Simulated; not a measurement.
**CH₄Ge+ (doublet): one geometry, many settings**

What do other methods and options give for CH₄Ge+ (doublet) at this geometry, and how long do they take?

The runs use an electronic-structure code, Gaussian basis; the settings change from run to run.

16 further runs of the same task are left out: 6 that didn't finish, 10 set aside as unsound or not needed.

## Step 1: The system

The geometry is a PBE0/def2-TZVP stationary point (not a proven minimum) of the parent state, kept for this charge and spin. No spin-orbit coupling is included. 

6 atoms, charge 1, spin multiplicity 2.

Atoms are counted from 1 here; the program's logs count them from 0.

Bond lengths: Ge1–C2 1.963 Å, Ge1–H3 1.544 Å, Ge1–H4 1.540 Å, Ge1–H5 1.540 Å, C2–H6 1.109 Å. Angles: C2–Ge1–H3 120.4°, C2–Ge1–H4 104.4°, C2–Ge1–H5 104.4°, H3–Ge1–H4 109.4°, H3–Ge1–H5 109.4°, H4–Ge1–H5 108.2°, Ge1–C2–H6 108.7°.

## Step 2: HF/cc-pVDZ

in.yaml reads:

```yaml
crystal:
  periodic: [false, false, false]
  atoms:
    - {symbol: Ge, position_ang: [0.000000, 0.014339, 0.274342]}
    - {symbol: C, position_ang: [0.000000, -0.148650, -1.681807]}
    - {symbol: H, position_ang: [0.000002, 1.406130, 0.943111]}
    - {symbol: H, position_ang: [1.247538, -0.768698, 0.724686]}
    - {symbol: H, position_ang: [-1.247540, -0.768695, 0.724686]}
    - {symbol: H, position_ang: [0.000001, 0.869212, -2.123146]}
basis:
  gaussian: {orbitals: cc-pVDZ, point_charges: [{charge: 0.50, position_ang: [3.919, -0.847, -0.311]}]}
total_charge: 1
magnetization: {spin_polarized: false, initial_magnetization: 1}
hamiltonian: {xc: hf}
output: {forces: true, orbitals: {seedname: orbitals}}
```

Started as:

```
> dft run in.yaml --threads 1 --pin off --events-out ev --progress --plain --max-ram 2393MiB
```

Output:

```text
Functional definition: HF
  name "HF"
  cite "Fock, Z. Phys. 61, 126 (1930) doi:10.1007/BF01340294"
  parent pbe
  exchange = exact_x
  correlation = 0
632 factors; integrals over basis functions are off by at most 8.7e-4 eV
mean field evaluation 1: about -57550.9733 eV, gradient 1.2e1 eV
mean field evaluation 2: about -57550.9761 eV, gradient 1.2e1 eV
mean field evaluation 4: about -57552.3355 eV, gradient 1.3e0 eV
mean field evaluation 8: about -57552.3543 eV, gradient 8.8e-4 eV
mean field evaluation 16: about -57551.9258 eV, gradient 1.9e0 eV
mean field evaluation 32: about -57552.0945 eV, gradient 1.6e0 eV
mean field -57552.35432985 eV, -2115.0100112350 hartree, gradient 1.4e-5 eV, S^2 0.750000; 0 other end points of the search recorded, 0 dependent functions left out
the calculation of the forces begins
reference -57552.35432985 eV, -2115.0100112350 hartree; 21, 20 occupied and 40, 41 virtual orbitals, 632 factors
Total energy: -57552.35432985 eV, -2115.0100112350 hartree
Atom 0 at     0.000000     0.014339     0.274342 Å, force    -0.393384    -1.399196     3.501475 eV/Å
Atom 1 at     0.000000    -0.148650    -1.681807 Å, force    -0.031847     2.225143    -0.210906 eV/Å
Atom 2 at     0.000002     1.406130     0.943111 Å, force     0.075225     0.036523    -1.104533 eV/Å
Atom 3 at     1.247538    -0.768698     0.724686 Å, force     0.003065     0.060926    -0.445739 eV/Å
Atom 4 at    -1.247540    -0.768695     0.724686 Å, force     0.129834     0.063649    -0.419844 eV/Å
Atom 5 at     0.000001     0.869212    -2.123146 Å, force    -0.109446    -0.893754    -1.390883 eV/Å
Dipole moment:    -0.134084     0.237894    -0.905043 e Å
```

Run time: 1.2 s. Hardware: 1 thread of Arm Neoverse V2, shared host.

## Step 3: MRCISD+Q(1,2)/STO-3G

Edit in.yaml of step 2 so:

```diff
@@ -10,6 +10,5 @@
 basis:
-  gaussian: {orbitals: cc-pVDZ, point_charges: [{charge: 0.50, position_ang: [3.919, -0.847, -0.311]}]}
+  gaussian: {orbitals: STO-3G}
 total_charge: 1
 magnetization: {spin_polarized: false, initial_magnetization: 1}
-hamiltonian: {xc: hf}
-output: {forces: true, orbitals: {seedname: orbitals}}
+correlation: {method: fic_mrcisd_q, electrons: outside_noble_gas, active_space: {window: {electrons: 1, orbitals: 2}}}
```

The command is unchanged.

Output:

```text
Functional definition: HF
  name "HF"
  cite "Fock, Z. Phys. 61, 126 (1930) doi:10.1007/BF01340294"
  parent pbe
  exchange = exact_x
  correlation = 0
296 factors; integrals over basis functions are off by at most 3.5e-5 eV
mean field evaluation 1: about -56900.5261 eV, gradient 1.2e1 eV
mean field evaluation 2: about -56900.5342 eV, gradient 1.2e1 eV
mean field evaluation 4: about -56901.7320 eV, gradient 1.3e0 eV
mean field evaluation 8: about -56901.7490 eV, gradient 3.7e-2 eV
mean field -56901.74904693 eV, -2091.1007080838 hartree, gradient 2.5e-6 eV, S^2 0.750000; 0 other end points of the search recorded, 0 dependent functions left out
reference -56901.74904693 eV, -2091.1007080838 hartree; 21, 20 occupied and 6, 7 virtual orbitals, 296 factors
state -56901.74904693 eV, -2091.1007080838 hartree
contracted CI cycle   1: correlation 0.00000000 eV, 0.0000000000 hartree, residual 9.88e0 eV
contracted CI cycle   2: correlation -2.47859180 eV, -0.0910865686 hartree, residual 1.86e0 eV
contracted CI cycle   3: correlation -2.58312430 eV, -0.0949280670 hartree, residual 6.80e-1 eV
contracted CI cycle   4: correlation -2.59978636 eV, -0.0955403865 hartree, residual 2.72e-1 eV
contracted CI cycle   5: correlation -2.60274737 eV, -0.0956492018 hartree, residual 1.07e-1 eV
contracted CI cycle   6: correlation -2.60311342 eV, -0.0956626537 hartree, residual 4.35e-2 eV
contracted CI cycle   7: correlation -2.60316465 eV, -0.0956645363 hartree, residual 1.45e-2 eV
contracted CI cycle   8: correlation -2.60317081 eV, -0.0956647627 hartree, residual 5.35e-3 eV
contracted CI cycle   9: correlation -2.60317165 eV, -0.0956647935 hartree, residual 1.91e-3 eV
contracted CI cycle  10: correlation -2.60317176 eV, -0.0956647975 hartree, residual 6.39e-4 eV
state -56901.74904693 eV, -2091.1007080838 hartree; corrected -56904.57171199 eV, -2091.2044391116 hartree
WARN: 1 active orbitals are nearly empty or full. The corrections depend on them more than the energy does, and are more stable in an active space without them
Total energy: -56904.57171199 eV, -2091.2044391116 hartree
```

It took 0.45 s on 1 thread of Arm Neoverse V2, shared host.

From the report: 1 determinant; active occupations 1.00, 0.00. The report marks this result as in doubt.

## Step 4: MRCISD+Q(3,2)/STO-3G

Edit in.yaml of step 3 so:

```diff
@@ -13,2 +13,2 @@
 magnetization: {spin_polarized: false, initial_magnetization: 1}
-correlation: {method: fic_mrcisd_q, electrons: outside_noble_gas, active_space: {window: {electrons: 1, orbitals: 2}}}
+correlation: {method: fic_mrcisd_q, electrons: valence, active_space: {window: {electrons: 3, orbitals: 2}}}
```

Launched as before.

Output:

```text
Functional definition: HF
  name "HF"
  cite "Fock, Z. Phys. 61, 126 (1930) doi:10.1007/BF01340294"
  parent pbe
  exchange = exact_x
  correlation = 0
296 factors; integrals over basis functions are off by at most 3.5e-5 eV
mean field evaluation 1: about -56900.5261 eV, gradient 1.2e1 eV
mean field evaluation 2: about -56900.5342 eV, gradient 1.2e1 eV
mean field evaluation 4: about -56901.7320 eV, gradient 1.3e0 eV
mean field evaluation 8: about -56901.7490 eV, gradient 3.7e-2 eV
mean field -56901.74904693 eV, -2091.1007080838 hartree, gradient 2.5e-6 eV, S^2 0.750000; 0 other end points of the search recorded, 0 dependent functions left out
reference -56901.74904693 eV, -2091.1007080838 hartree; 21, 20 occupied and 6, 7 virtual orbitals, 296 factors
state -56901.74904693 eV, -2091.1007080838 hartree
contracted CI cycle   1: correlation 0.00000000 eV, 0.0000000000 hartree, residual 1.02e1 eV
contracted CI cycle   2: correlation -2.55559771 eV, -0.0939164836 hartree, residual 2.12e0 eV
contracted CI cycle   3: correlation -2.67403149 eV, -0.0982688448 hartree, residual 8.67e-1 eV
contracted CI cycle   4: correlation -2.69643768 eV, -0.0990922571 hartree, residual 4.65e-1 eV
contracted CI cycle   5: correlation -2.70243593 eV, -0.0993126888 hartree, residual 2.66e-1 eV
contracted CI cycle   6: correlation -2.70425990 eV, -0.0993797181 hartree, residual 1.11e-1 eV
contracted CI cycle   7: correlation -2.70455092 eV, -0.0993904129 hartree, residual 5.02e-2 eV
contracted CI cycle   8: correlation -2.70460670 eV, -0.0993924631 hartree, residual 1.98e-2 eV
contracted CI cycle   9: correlation -2.70461680 eV, -0.0993928343 hartree, residual 7.68e-3 eV
contracted CI cycle  10: correlation -2.70461841 eV, -0.0993928932 hartree, residual 3.12e-3 eV
contracted CI cycle  11: correlation -2.70461865 eV, -0.0993929020 hartree, residual 1.26e-3 eV
state -56901.74904693 eV, -2091.1007080838 hartree; corrected -56904.68978031 eV, -2091.2087780421 hartree
WARN: 1 active orbitals are nearly empty or full. The corrections depend on them more than the energy does, and are more stable in an active space without them
Total energy: -56904.68978031 eV, -2091.2087780421 hartree
```

Wall time 0.54 s (1 thread of Arm Neoverse V2, shared host).

From the report: 2 determinants; active occupations 2.00, 1.00. The report marks this result as in doubt.

## Step 5: CASCI(5,4)/STO-3G

Edit in.yaml of step 4 so:

```diff
@@ -13,2 +13,4 @@
 magnetization: {spin_polarized: false, initial_magnetization: 1}
-correlation: {method: fic_mrcisd_q, electrons: valence, active_space: {window: {electrons: 3, orbitals: 2}}}
+correlation: {active_space: {window: {electrons: 5, orbitals: 4}, fixed_orbitals: true, states: [{multiplicity: 2, weights: [1, 1, 1]}], root: 1}}
+scf: {lower_state_search: off}
+output: {forces: true}
```

Same command.

Output:

```text
Functional definition: HF
  name "HF"
  cite "Fock, Z. Phys. 61, 126 (1930) doi:10.1007/BF01340294"
  parent pbe
  exchange = exact_x
  correlation = 0
these checks for a lower state are left out or cut short: starts, cluster_reference, orbital_swaps, neighbouring_geometries, increment
392 factors; integrals over basis functions are off by at most 3.6e-8 eV
mean field evaluation 1: about -56900.5250 eV, gradient 1.2e1 eV
mean field evaluation 2: about -56900.5345 eV, gradient 1.2e1 eV
mean field evaluation 4: about -56901.7325 eV, gradient 1.3e0 eV
mean field evaluation 8: about -56901.7493 eV, gradient 3.7e-2 eV
mean field -56901.74930467 eV, -2091.1007175558 hartree, gradient 2.7e-6 eV, S^2 0.750000; 0 other end points of the search recorded, 0 dependent functions left out
reference -56901.74930467 eV, -2091.1007175558 hartree; 21, 20 occupied and 6, 7 virtual orbitals, 392 factors
state -56901.77157330 eV, -2091.1015359127 hartree
state -56899.37604374 eV, -2091.0135018251 hartree
state -56895.74374211 eV, -2090.8800172023 hartree
the calculation of the forces begins
Total energy: -56899.37604374 eV, -2091.0135018251 hartree
Atom 0 at     0.000000     0.014339     0.274342 Å, force    -0.000005    -4.280369     5.654508 eV/Å
Atom 1 at     0.000000    -0.148650    -1.681807 Å, force     0.000005     3.627700     1.792549 eV/Å
Atom 2 at     0.000002     1.406130     0.943111 Å, force    -0.000001    -0.954661    -2.211717 eV/Å
Atom 3 at     1.247538    -0.768698     0.724686 Å, force    -1.465892     1.172995    -0.897063 eV/Å
Atom 4 at    -1.247540    -0.768695     0.724686 Å, force     1.465894     1.172992    -0.897063 eV/Å
Atom 5 at     0.000001     0.869212    -2.123146 Å, force    -0.000001    -0.738657    -3.441213 eV/Å
Dipole moment:     0.000000     0.191127    -0.916022 e Å
Checks for a lower state left out: starts, cluster_reference, orbital_swaps, neighbouring_geometries, increment
```

Run time: 0.39 s. Hardware: 1 thread of Arm Neoverse V2, shared host.

From the report: 12 determinants; active occupations (of the averaged states) 2.00, 1.67, 0.67, 0.67.

## Step 6: MP2 on ROHF/cc-pVDZ

Edit in.yaml of step 5 so:

```diff
@@ -10,7 +10,5 @@
 basis:
-  gaussian: {orbitals: STO-3G}
+  gaussian: {orbitals: cc-pVDZ}
 total_charge: 1
 magnetization: {spin_polarized: false, initial_magnetization: 1}
-correlation: {active_space: {window: {electrons: 5, orbitals: 4}, fixed_orbitals: true, states: [{multiplicity: 2, weights: [1, 1, 1]}], root: 1}}
-scf: {lower_state_search: off}
-output: {forces: true}
+correlation: {method: mp2, electrons: outside_noble_gas}
```

Launched as before.

Output:

```text
Functional definition: HF
  name "HF"
  cite "Fock, Z. Phys. 61, 126 (1930) doi:10.1007/BF01340294"
  parent pbe
  exchange = exact_x
  correlation = 0
632 factors; integrals over basis functions are off by at most 8.7e-4 eV
mean field evaluation 1: about -57552.6464 eV, gradient 1.2e1 eV
mean field evaluation 2: about -57552.6493 eV, gradient 1.2e1 eV
mean field evaluation 4: about -57553.9931 eV, gradient 1.2e0 eV
mean field evaluation 8: about -57554.0114 eV, gradient 8.9e-4 eV
mean field evaluation 16: about -57553.8756 eV, gradient 1.5e0 eV
mean field evaluation 32: about -57553.3818 eV, gradient 5.3e0 eV
mean field -57554.01136570 eV, -2115.0709061794 hartree, gradient 9.6e-7 eV, S^2 0.750000; 4 other end points of the search recorded, 0 dependent functions left out
mean field evaluation 64: about -57551.6935 eV, gradient 9.2e0 eV
15 core orbitals not correlated: weight in the atoms' cores, before any rotation towards them, 0.998 or more for the frozen orbitals, at most 0.001 for the correlated occupied ones
reference -57554.01136570 eV, -2115.0709061794 hartree; 6, 5 occupied and 40, 41 virtual orbitals, 632 factors
second order -4.70550724 eV of doubles, -0.04877680 eV of singles
Total energy: -57558.76564973 eV, -2115.2456228950 hartree
```

Wall time 2.6 s (1 thread of Arm Neoverse V2, shared host).

[end of part 1 of 2]
